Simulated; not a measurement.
# GeH2+ (doublet): PBE0, B3LYP, r2SCANh over a scan of the distance Ge1–H2, aug-cc-pVDZ, part 2 of 3

Gaussian basis; aug-cc-pVDZ, all electrons in the functionals. The steps go on from the part before.

**12. PBE0, 5.405 Å**

Contents of in.yaml:

```yaml
crystal:
  periodic: [false, false, false]
  atoms:
    - {symbol: Ge, position_ang: [0.000000, -0.046314, 0.045260]}
    - {symbol: H, position_ang: [0.000000, 2.618942, -4.656914]}
    - {symbol: H, position_ang: [0.000000, 0.718806, 1.395122]}
basis:
  gaussian: {orbitals: aug-cc-pVDZ}
total_charge: 1
magnetization: {spin_polarized: true, initial_magnetization: 1}
hamiltonian: {xc: {name: PBE0}}
output: {orbitals: {seedname: orbitals}}
```

Launch:

```sh
> dft run in.yaml --threads 1 --pin off --events-out ev --progress --plain --max-ram 2393MiB
```

The program printed (excerpt; [...] marks lines left out):

```text
Functional definition: PBE0
  name "PBE0"
  cite "Adamo & Barone, J. Chem. Phys. 110, 6158 (1999) doi:10.1063/1.478522"
  cite "Perdew, Burke & Ernzerhof, Phys. Rev. Lett. 77, 3865 (1996) doi:10.1103/PhysRevLett.77.3865"
  parent pbe
[...]
576 factors; integrals over basis functions are off by at most 8.2e-4 eV
[...]
mean field -56530.18359252 eV, -2077.4459294904 hartree, gradient 9.8e-6 eV, S^2 0.750000; 6 other end points of the search recorded, 0 dependent functions left out
reference -56530.18364464 eV, -2077.4459314057 hartree; 17, 16 occupied and 37, 38 virtual orbitals, 576 factors
Total energy: -56530.18364464 eV, -2077.4459314057 hartree
```

Run time: 5.5 s. Hardware: 1 thread of AMD EPYC, shared host.

From the report: ⟨S²⟩ of the determinant 0.750 (pure doublet: 0.75).

From 1.552 Å: +44.6 kcal/mol.

**13. B3LYP, 1.264 Å**

Contents of in.yaml:

```yaml
crystal:
  periodic: [false, false, false]
  atoms:
    - {symbol: Ge, position_ang: [0.000000, -0.018745, -0.003378]}
    - {symbol: H, position_ang: [0.000000, 0.604545, -1.103017]}
    - {symbol: H, position_ang: [0.000000, 0.746375, 1.346484]}
basis:
  gaussian: {orbitals: aug-cc-pVDZ}
total_charge: 1
magnetization: {spin_polarized: true, initial_magnetization: 1}
hamiltonian: {xc: {name: B3LYP}}
```

Same command.

The program printed (excerpt; [...] marks lines left out):

```text
Functional definition: B3LYP
  name "B3LYP"
  cite "Stephens, Devlin, Chabalowski & Frisch, J. Phys. Chem. 98, 11623 (1994) doi:10.1021/j100096a001"
  cite "Becke, Phys. Rev. A 38, 3098 (1988) doi:10.1103/PhysRevA.38.3098"
  cite "Lee, Yang & Parr, Phys. Rev. B 37, 785 (1988) doi:10.1103/PhysRevB.37.785"
  cite "Vosko, Wilk & Nusair, Can. J. Phys. 58, 1200 (1980) doi:10.1139/p80-159"
[...]
576 factors; integrals over basis functions are off by at most 7.2e-4 eV
[...]
mean field -56539.57705801 eV, -2077.7911329799 hartree, gradient 2.2e-5 eV, S^2 0.751556; 0 other end points of the search recorded, 0 dependent functions left out
reference -56539.57724962 eV, -2077.7911400217 hartree; 17, 16 occupied and 37, 38 virtual orbitals, 576 factors
Total energy: -56539.57724962 eV, -2077.7911400217 hartree
```

Wall time 5.5 s (1 thread of AMD EPYC, shared host).

From the report: ⟨S²⟩ of the determinant 0.752 (pure doublet: 0.75).

**14. B3LYP, 1.363 Å**

Contents of in.yaml:

```yaml
crystal:
  periodic: [false, false, false]
  atoms:
    - {symbol: Ge, position_ang: [0.000000, -0.019404, -0.002215]}
    - {symbol: H, position_ang: [0.000000, 0.652704, -1.187981]}
    - {symbol: H, position_ang: [0.000000, 0.745716, 1.347647]}
basis:
  gaussian: {orbitals: aug-cc-pVDZ}
total_charge: 1
magnetization: {spin_polarized: true, initial_magnetization: 1}
hamiltonian: {xc: {name: B3LYP}}
```

The command is unchanged.

The program printed (excerpt; [...] marks lines left out):

```text
Functional definition: B3LYP
  name "B3LYP"
  cite "Stephens, Devlin, Chabalowski & Frisch, J. Phys. Chem. 98, 11623 (1994) doi:10.1021/j100096a001"
  cite "Becke, Phys. Rev. A 38, 3098 (1988) doi:10.1103/PhysRevA.38.3098"
  cite "Lee, Yang & Parr, Phys. Rev. B 37, 785 (1988) doi:10.1103/PhysRevB.37.785"
  cite "Vosko, Wilk & Nusair, Can. J. Phys. 58, 1200 (1980) doi:10.1139/p80-159"
[...]
576 factors; integrals over basis functions are off by at most 7.5e-4 eV
[...]
mean field -56540.24471478 eV, -2077.8156689140 hartree, gradient 7.0e-5 eV, S^2 0.751729; 0 other end points of the search recorded, 0 dependent functions left out
reference -56540.24490021 eV, -2077.8156757281 hartree; 17, 16 occupied and 37, 38 virtual orbitals, 576 factors
Total energy: -56540.24490021 eV, -2077.8156757281 hartree
```

Run time: 5.5 s. Hardware: 1 thread of AMD EPYC, shared host.

From the report: ⟨S²⟩ of the determinant 0.752 (pure doublet: 0.75).

**15. B3LYP, 1.552 Å**

Contents of in.yaml:

```yaml
crystal:
  periodic: [false, false, false]
  atoms:
    - {symbol: Ge, position_ang: [0.000000, -0.020660, 0.000000]}
    - {symbol: H, position_ang: [0.000000, 0.744460, -1.349862]}
    - {symbol: H, position_ang: [0.000000, 0.744460, 1.349862]}
basis:
  gaussian: {orbitals: aug-cc-pVDZ}
total_charge: 1
magnetization: {spin_polarized: true, initial_magnetization: 1}
hamiltonian: {xc: {name: B3LYP}}
```

Launched as before.

The program printed (excerpt; [...] marks lines left out):

```text
Functional definition: B3LYP
  name "B3LYP"
  cite "Stephens, Devlin, Chabalowski & Frisch, J. Phys. Chem. 98, 11623 (1994) doi:10.1021/j100096a001"
  cite "Becke, Phys. Rev. A 38, 3098 (1988) doi:10.1103/PhysRevA.38.3098"
  cite "Lee, Yang & Parr, Phys. Rev. B 37, 785 (1988) doi:10.1103/PhysRevB.37.785"
  cite "Vosko, Wilk & Nusair, Can. J. Phys. 58, 1200 (1980) doi:10.1139/p80-159"
[...]
576 factors; integrals over basis functions are off by at most 6.7e-4 eV
[...]
mean field -56540.65515564 eV, -2077.8307523373 hartree, gradient 1.4e-5 eV, S^2 0.752333; 0 other end points of the search recorded, 0 dependent functions left out
reference -56540.65532865 eV, -2077.8307586953 hartree; 17, 16 occupied and 37, 38 virtual orbitals, 576 factors
Total energy: -56540.65532865 eV, -2077.8307586953 hartree
```

Run time: 5.5 s. Hardware: 1 thread of AMD EPYC, shared host.

From the report: ⟨S²⟩ of the determinant 0.752 (pure doublet: 0.75).

**16. B3LYP, 1.681 Å**

Contents of in.yaml:

```yaml
crystal:
  periodic: [false, false, false]
  atoms:
    - {symbol: Ge, position_ang: [0.000000, -0.021521, 0.001520]}
    - {symbol: H, position_ang: [0.000000, 0.807395, -1.460896]}
    - {symbol: H, position_ang: [0.000000, 0.743599, 1.351382]}
basis:
  gaussian: {orbitals: aug-cc-pVDZ}
total_charge: 1
magnetization: {spin_polarized: true, initial_magnetization: 1}
hamiltonian: {xc: {name: B3LYP}}
```

Same command.

The program printed (excerpt; [...] marks lines left out):

```text
Functional definition: B3LYP
  name "B3LYP"
  cite "Stephens, Devlin, Chabalowski & Frisch, J. Phys. Chem. 98, 11623 (1994) doi:10.1021/j100096a001"
  cite "Becke, Phys. Rev. A 38, 3098 (1988) doi:10.1103/PhysRevA.38.3098"
  cite "Lee, Yang & Parr, Phys. Rev. B 37, 785 (1988) doi:10.1103/PhysRevB.37.785"
  cite "Vosko, Wilk & Nusair, Can. J. Phys. 58, 1200 (1980) doi:10.1139/p80-159"
[...]
576 factors; integrals over basis functions are off by at most 7.5e-4 eV
[...]
mean field -56540.57619907 eV, -2077.8278507367 hartree, gradient 3.9e-5 eV, S^2 0.753447; 0 other end points of the search recorded, 0 dependent functions left out
reference -56540.57636923 eV, -2077.8278569900 hartree; 17, 16 occupied and 37, 38 virtual orbitals, 576 factors
Total energy: -56540.57636923 eV, -2077.8278569900 hartree
```

Run time: 5.5 s. Hardware: 1 thread of AMD EPYC, shared host.

From the report: ⟨S²⟩ of the determinant 0.753 (pure doublet: 0.75).

From 1.552 Å: +1.8 kcal/mol.

**17. B3LYP, 1.861 Å**

Contents of in.yaml:

```yaml
crystal:
  periodic: [false, false, false]
  atoms:
    - {symbol: Ge, position_ang: [0.000000, -0.022720, 0.003634]}
    - {symbol: H, position_ang: [0.000000, 0.894957, -1.615376]}
    - {symbol: H, position_ang: [0.000000, 0.742400, 1.353496]}
basis:
  gaussian: {orbitals: aug-cc-pVDZ}
total_charge: 1
magnetization: {spin_polarized: true, initial_magnetization: 1}
hamiltonian: {xc: {name: B3LYP}}
```

The command is unchanged.

The program printed (excerpt; [...] marks lines left out):

```text
Functional definition: B3LYP
  name "B3LYP"
  cite "Stephens, Devlin, Chabalowski & Frisch, J. Phys. Chem. 98, 11623 (1994) doi:10.1021/j100096a001"
  cite "Becke, Phys. Rev. A 38, 3098 (1988) doi:10.1103/PhysRevA.38.3098"
  cite "Lee, Yang & Parr, Phys. Rev. B 37, 785 (1988) doi:10.1103/PhysRevB.37.785"
  cite "Vosko, Wilk & Nusair, Can. J. Phys. 58, 1200 (1980) doi:10.1139/p80-159"
[...]
576 factors; integrals over basis functions are off by at most 8.2e-4 eV
[...]
mean field -56540.25561793 eV, -2077.8160695971 hartree, gradient 8.5e-5 eV, S^2 0.758154; 0 other end points of the search recorded, 0 dependent functions left out
reference -56540.25579134 eV, -2077.8160759698 hartree; 17, 16 occupied and 37, 38 virtual orbitals, 576 factors
Total energy: -56540.25579134 eV, -2077.8160759698 hartree
```

It took 4.6 s on 1 thread of AMD EPYC, shared host.

From the report: ⟨S²⟩ of the determinant 0.758 (pure doublet: 0.75).

From 1.552 Å: +9.2 kcal/mol.

**18. B3LYP, 2.113 Å**

Contents of in.yaml:

```yaml
crystal:
  periodic: [false, false, false]
  atoms:
    - {symbol: Ge, position_ang: [0.000000, -0.024397, 0.006594]}
    - {symbol: H, position_ang: [0.000000, 1.017542, -1.831647]}
    - {symbol: H, position_ang: [0.000000, 0.740723, 1.356456]}
basis:
  gaussian: {orbitals: aug-cc-pVDZ}
total_charge: 1
magnetization: {spin_polarized: true, initial_magnetization: 1}
hamiltonian: {xc: {name: B3LYP}}
```

The command is unchanged.

The program printed (excerpt; [...] marks lines left out):

```text
Functional definition: B3LYP
  name "B3LYP"
  cite "Stephens, Devlin, Chabalowski & Frisch, J. Phys. Chem. 98, 11623 (1994) doi:10.1021/j100096a001"
  cite "Becke, Phys. Rev. A 38, 3098 (1988) doi:10.1103/PhysRevA.38.3098"
  cite "Lee, Yang & Parr, Phys. Rev. B 37, 785 (1988) doi:10.1103/PhysRevB.37.785"
  cite "Vosko, Wilk & Nusair, Can. J. Phys. 58, 1200 (1980) doi:10.1139/p80-159"
[...]
576 factors; integrals over basis functions are off by at most 7.7e-4 eV
[...]
mean field -56539.72712348 eV, -2077.7966477844 hartree, gradient 4.9e-5 eV, S^2 0.777107; 0 other end points of the search recorded, 0 dependent functions left out
reference -56539.72730662 eV, -2077.7966545148 hartree; 17, 16 occupied and 37, 38 virtual orbitals, 576 factors
Total energy: -56539.72730662 eV, -2077.7966545148 hartree
```

Run time: 5 s. Hardware: 1 thread of AMD EPYC, shared host.

From the report: ⟨S²⟩ of the determinant 0.777 (pure doublet: 0.75).

From 1.552 Å: +21.4 kcal/mol.

**19. B3LYP, 2.454 Å**

Contents of in.yaml:

```yaml
crystal:
  periodic: [false, false, false]
  atoms:
    - {symbol: Ge, position_ang: [0.000000, -0.026668, 0.010599]}
    - {symbol: H, position_ang: [0.000000, 1.183423, -2.124301]}
    - {symbol: H, position_ang: [0.000000, 0.738452, 1.360461]}
basis:
  gaussian: {orbitals: aug-cc-pVDZ}
total_charge: 1
magnetization: {spin_polarized: true, initial_magnetization: 1}
hamiltonian: {xc: {name: B3LYP}}
```

The command is unchanged.

The program printed (excerpt; [...] marks lines left out):

```text
Functional definition: B3LYP
  name "B3LYP"
  cite "Stephens, Devlin, Chabalowski & Frisch, J. Phys. Chem. 98, 11623 (1994) doi:10.1021/j100096a001"
  cite "Becke, Phys. Rev. A 38, 3098 (1988) doi:10.1103/PhysRevA.38.3098"
  cite "Lee, Yang & Parr, Phys. Rev. B 37, 785 (1988) doi:10.1103/PhysRevB.37.785"
  cite "Vosko, Wilk & Nusair, Can. J. Phys. 58, 1200 (1980) doi:10.1139/p80-159"
[...]
576 factors; integrals over basis functions are off by at most 8.0e-4 eV
[...]
mean field -56539.24876073 eV, -2077.7790682777 hartree, gradient 2.2e-5 eV, S^2 0.789818; 0 other end points of the search recorded, 0 dependent functions left out
reference -56539.24895472 eV, -2077.7790754067 hartree; 17, 16 occupied and 37, 38 virtual orbitals, 576 factors
Total energy: -56539.24895472 eV, -2077.7790754067 hartree
```

Run time: 5.5 s. Hardware: 1 thread of AMD EPYC, shared host.

From the report: ⟨S²⟩ of the determinant 0.790 (pure doublet: 0.75).

From 1.552 Å: +32.4 kcal/mol.

**20. B3LYP, 2.877 Å**

Contents of in.yaml:

```yaml
crystal:
  periodic: [false, false, false]
  atoms:
    - {symbol: Ge, position_ang: [0.000000, -0.029484, 0.015567]}
    - {symbol: H, position_ang: [0.000000, 1.389192, -2.487329]}
    - {symbol: H, position_ang: [0.000000, 0.735636, 1.365429]}
basis:
  gaussian: {orbitals: aug-cc-pVDZ}
total_charge: 1
magnetization: {spin_polarized: true, initial_magnetization: 1}
hamiltonian: {xc: {name: B3LYP}}
```

Launched as before.

The program printed (excerpt; [...] marks lines left out):

```text
Functional definition: B3LYP
  name "B3LYP"
  cite "Stephens, Devlin, Chabalowski & Frisch, J. Phys. Chem. 98, 11623 (1994) doi:10.1021/j100096a001"
  cite "Becke, Phys. Rev. A 38, 3098 (1988) doi:10.1103/PhysRevA.38.3098"
  cite "Lee, Yang & Parr, Phys. Rev. B 37, 785 (1988) doi:10.1103/PhysRevB.37.785"
  cite "Vosko, Wilk & Nusair, Can. J. Phys. 58, 1200 (1980) doi:10.1139/p80-159"
[...]
576 factors; integrals over basis functions are off by at most 8.1e-4 eV
[...]
mean field -56539.01525979 eV, -2077.7704872763 hartree, gradient 2.2e-5 eV, S^2 0.764734; 1 other end points of the search recorded, 0 dependent functions left out
reference -56539.01546529 eV, -2077.7704948283 hartree; 17, 16 occupied and 37, 38 virtual orbitals, 576 factors
Total energy: -56539.01546529 eV, -2077.7704948283 hartree
```

Wall time 4.8 s (1 thread of AMD EPYC, shared host).

From the report: ⟨S²⟩ of the determinant 0.765 (pure doublet: 0.75).

From 1.552 Å: +37.8 kcal/mol.

**21. B3LYP, 3.351 Å**

Contents of in.yaml:

```yaml
crystal:
  periodic: [false, false, false]
  atoms:
    - {symbol: Ge, position_ang: [0.000000, -0.032639, 0.021135]}
    - {symbol: H, position_ang: [0.000000, 1.619770, -2.894126]}
    - {symbol: H, position_ang: [0.000000, 0.732481, 1.370997]}
basis:
  gaussian: {orbitals: aug-cc-pVDZ}
total_charge: 1
magnetization: {spin_polarized: true, initial_magnetization: 1}
hamiltonian: {xc: {name: B3LYP}}
```

Same command.

The program printed (excerpt; [...] marks lines left out):

```text
Functional definition: B3LYP
  name "B3LYP"
  cite "Stephens, Devlin, Chabalowski & Frisch, J. Phys. Chem. 98, 11623 (1994) doi:10.1021/j100096a001"
  cite "Becke, Phys. Rev. A 38, 3098 (1988) doi:10.1103/PhysRevA.38.3098"
  cite "Lee, Yang & Parr, Phys. Rev. B 37, 785 (1988) doi:10.1103/PhysRevB.37.785"
  cite "Vosko, Wilk & Nusair, Can. J. Phys. 58, 1200 (1980) doi:10.1139/p80-159"
[...]
576 factors; integrals over basis functions are off by at most 8.2e-4 eV
[...]
mean field -56538.91179838 eV, -2077.7666851395 hartree, gradient 2.2e-5 eV, S^2 0.752758; 1 other end points of the search recorded, 0 dependent functions left out
reference -56538.91201591 eV, -2077.7666931337 hartree; 17, 16 occupied and 37, 38 virtual orbitals, 576 factors
Total energy: -56538.91201591 eV, -2077.7666931337 hartree
```

Run time: 4.1 s. Hardware: 1 thread of AMD EPYC, shared host.

From the report: ⟨S²⟩ of the determinant 0.753 (pure doublet: 0.75).

From 1.552 Å: +40.2 kcal/mol.

**22. B3LYP, 4.141 Å**

Contents of in.yaml:

```yaml
crystal:
  periodic: [false, false, false]
  atoms:
    - {symbol: Ge, position_ang: [0.000000, -0.037899, 0.030414]}
    - {symbol: H, position_ang: [0.000000, 2.004067, -3.572121]}
    - {symbol: H, position_ang: [0.000000, 0.727221, 1.380276]}
basis:
  gaussian: {orbitals: aug-cc-pVDZ}
total_charge: 1
magnetization: {spin_polarized: true, initial_magnetization: 1}
hamiltonian: {xc: {name: B3LYP}}
```

The command is unchanged.

The program printed (excerpt; [...] marks lines left out):

```text
Functional definition: B3LYP
  name "B3LYP"
  cite "Stephens, Devlin, Chabalowski & Frisch, J. Phys. Chem. 98, 11623 (1994) doi:10.1021/j100096a001"
  cite "Becke, Phys. Rev. A 38, 3098 (1988) doi:10.1103/PhysRevA.38.3098"
  cite "Lee, Yang & Parr, Phys. Rev. B 37, 785 (1988) doi:10.1103/PhysRevB.37.785"
  cite "Vosko, Wilk & Nusair, Can. J. Phys. 58, 1200 (1980) doi:10.1139/p80-159"
[...]
576 factors; integrals over basis functions are off by at most 8.2e-4 eV
[...]
mean field -56538.83688377 eV, -2077.7639320786 hartree, gradient 2.2e-5 eV, S^2 0.750156; 5 other end points of the search recorded, 0 dependent functions left out
reference -56538.83714719 eV, -2077.7639417590 hartree; 17, 16 occupied and 37, 38 virtual orbitals, 576 factors
Total energy: -56538.83714719 eV, -2077.7639417590 hartree
```

Run time: 5.5 s. Hardware: 1 thread of AMD EPYC, shared host.

From the report: ⟨S²⟩ of the determinant 0.750 (pure doublet: 0.75).

From 1.552 Å: +41.9 kcal/mol.

**23. B3LYP, 5.405 Å**

Contents of in.yaml:

```yaml
crystal:
  periodic: [false, false, false]
  atoms:
    - {symbol: Ge, position_ang: [0.000000, -0.046314, 0.045260]}
    - {symbol: H, position_ang: [0.000000, 2.618942, -4.656914]}
    - {symbol: H, position_ang: [0.000000, 0.718806, 1.395122]}
basis:
  gaussian: {orbitals: aug-cc-pVDZ}
total_charge: 1
magnetization: {spin_polarized: true, initial_magnetization: 1}
hamiltonian: {xc: {name: B3LYP}}
```

The command is unchanged.

The program printed (excerpt; [...] marks lines left out):

```text
Functional definition: B3LYP
  name "B3LYP"
  cite "Stephens, Devlin, Chabalowski & Frisch, J. Phys. Chem. 98, 11623 (1994) doi:10.1021/j100096a001"
  cite "Becke, Phys. Rev. A 38, 3098 (1988) doi:10.1103/PhysRevA.38.3098"
  cite "Lee, Yang & Parr, Phys. Rev. B 37, 785 (1988) doi:10.1103/PhysRevB.37.785"
  cite "Vosko, Wilk & Nusair, Can. J. Phys. 58, 1200 (1980) doi:10.1139/p80-159"
[...]
576 factors; integrals over basis functions are off by at most 8.2e-4 eV
[...]
mean field -56538.80658786 eV, -2077.7628187244 hartree, gradient 1.1e-5 eV, S^2 0.750002; 5 other end points of the search recorded, 0 dependent functions left out
reference -56538.80688191 eV, -2077.7628295306 hartree; 17, 16 occupied and 37, 38 virtual orbitals, 576 factors
Total energy: -56538.80688191 eV, -2077.7628295306 hartree
```

Run time: 5.5 s. Hardware: 1 thread of AMD EPYC, shared host.

From the report: ⟨S²⟩ of the determinant 0.750 (pure doublet: 0.75).

From 1.552 Å: +42.6 kcal/mol.

**24. r2SCANh, 1.264 Å**

Contents of in.yaml:

```yaml
crystal:
  periodic: [false, false, false]
  atoms:
    - {symbol: Ge, position_ang: [0.000000, -0.018745, -0.003378]}
    - {symbol: H, position_ang: [0.000000, 0.604545, -1.103017]}
    - {symbol: H, position_ang: [0.000000, 0.746375, 1.346484]}
basis:
  gaussian: {orbitals: aug-cc-pVDZ}
total_charge: 1
magnetization: {spin_polarized: true, initial_magnetization: 1}
hamiltonian: {xc: {name: r2SCANh}}
```

Launched as before.

The program printed (excerpt; [...] marks lines left out):

```text
Functional definition: r2SCANh
  name "r2SCANh"
  cite "Bursch, Neugebauer, Ehlert & Grimme, J. Chem. Phys. 156, 134105 (2022) doi:10.1063/5.0086040"
  cite "Furness, Kaplan, Ning, Perdew & Sun, J. Phys. Chem. Lett. 11, 8208 (2020) doi:10.1021/acs.jpclett.0c02405"
  cite "Furness, Kaplan, Ning, Perdew & Sun, J. Phys. Chem. Lett. 11, 9248 (2020) doi:10.1021/acs.jpclett.0c03077"
  parent r2scan
[...]
576 factors; integrals over basis functions are off by at most 7.2e-4 eV
[...]
mean field -56537.66449108 eV, -2077.7208474419 hartree, gradient 3.8e-6 eV, S^2 0.752780; 0 other end points of the search recorded, 0 dependent functions left out
reference -56537.66449985 eV, -2077.7208477641 hartree; 17, 16 occupied and 37, 38 virtual orbitals, 576 factors
Total energy: -56537.66449985 eV, -2077.7208477641 hartree
```

Wall time 7 s (1 thread of AMD EPYC, shared host).

From the report: ⟨S²⟩ of the determinant 0.753 (pure doublet: 0.75).

**25. r2SCANh, 1.363 Å**

Contents of in.yaml:

```yaml
crystal:
  periodic: [false, false, false]
  atoms:
    - {symbol: Ge, position_ang: [0.000000, -0.019404, -0.002215]}
    - {symbol: H, position_ang: [0.000000, 0.652704, -1.187981]}
    - {symbol: H, position_ang: [0.000000, 0.745716, 1.347647]}
basis:
  gaussian: {orbitals: aug-cc-pVDZ}
total_charge: 1
magnetization: {spin_polarized: true, initial_magnetization: 1}
hamiltonian: {xc: {name: r2SCANh}}
```

Launched as before.

The program printed (excerpt; [...] marks lines left out):

```text
Functional definition: r2SCANh
  name "r2SCANh"
  cite "Bursch, Neugebauer, Ehlert & Grimme, J. Chem. Phys. 156, 134105 (2022) doi:10.1063/5.0086040"
  cite "Furness, Kaplan, Ning, Perdew & Sun, J. Phys. Chem. Lett. 11, 8208 (2020) doi:10.1021/acs.jpclett.0c02405"
  cite "Furness, Kaplan, Ning, Perdew & Sun, J. Phys. Chem. Lett. 11, 9248 (2020) doi:10.1021/acs.jpclett.0c03077"
  parent r2scan
[...]
576 factors; integrals over basis functions are off by at most 7.5e-4 eV
[...]
mean field -56538.31087448 eV, -2077.7446015938 hartree, gradient 2.7e-5 eV, S^2 0.753009; 0 other end points of the search recorded, 0 dependent functions left out
reference -56538.31088245 eV, -2077.7446018865 hartree; 17, 16 occupied and 37, 38 virtual orbitals, 576 factors
Total energy: -56538.31088245 eV, -2077.7446018865 hartree
```

It took 8.5 s on 1 thread of AMD EPYC, shared host.

From the report: ⟨S²⟩ of the determinant 0.753 (pure doublet: 0.75).

**26. r2SCANh, 1.552 Å**

Contents of in.yaml:

```yaml
crystal:
  periodic: [false, false, false]
  atoms:
    - {symbol: Ge, position_ang: [0.000000, -0.020660, 0.000000]}
    - {symbol: H, position_ang: [0.000000, 0.744460, -1.349862]}
    - {symbol: H, position_ang: [0.000000, 0.744460, 1.349862]}
basis:
  gaussian: {orbitals: aug-cc-pVDZ}
total_charge: 1
magnetization: {spin_polarized: true, initial_magnetization: 1}
hamiltonian: {xc: {name: r2SCANh}}
```

The command is unchanged.

The program printed (excerpt; [...] marks lines left out):

```text
Functional definition: r2SCANh
  name "r2SCANh"
  cite "Bursch, Neugebauer, Ehlert & Grimme, J. Chem. Phys. 156, 134105 (2022) doi:10.1063/5.0086040"
  cite "Furness, Kaplan, Ning, Perdew & Sun, J. Phys. Chem. Lett. 11, 8208 (2020) doi:10.1021/acs.jpclett.0c02405"
  cite "Furness, Kaplan, Ning, Perdew & Sun, J. Phys. Chem. Lett. 11, 9248 (2020) doi:10.1021/acs.jpclett.0c03077"
  parent r2scan
[...]
576 factors; integrals over basis functions are off by at most 6.7e-4 eV
[...]
mean field -56538.67770039 eV, -2077.7580821970 hartree, gradient 3.8e-5 eV, S^2 0.753821; 0 other end points of the search recorded, 0 dependent functions left out
reference -56538.67770724 eV, -2077.7580824488 hartree; 17, 16 occupied and 37, 38 virtual orbitals, 576 factors
Total energy: -56538.67770724 eV, -2077.7580824488 hartree
```

Wall time 8.5 s (1 thread of AMD EPYC, shared host).

From the report: ⟨S²⟩ of the determinant 0.754 (pure doublet: 0.75).

(Continued in part 3 of 3.)
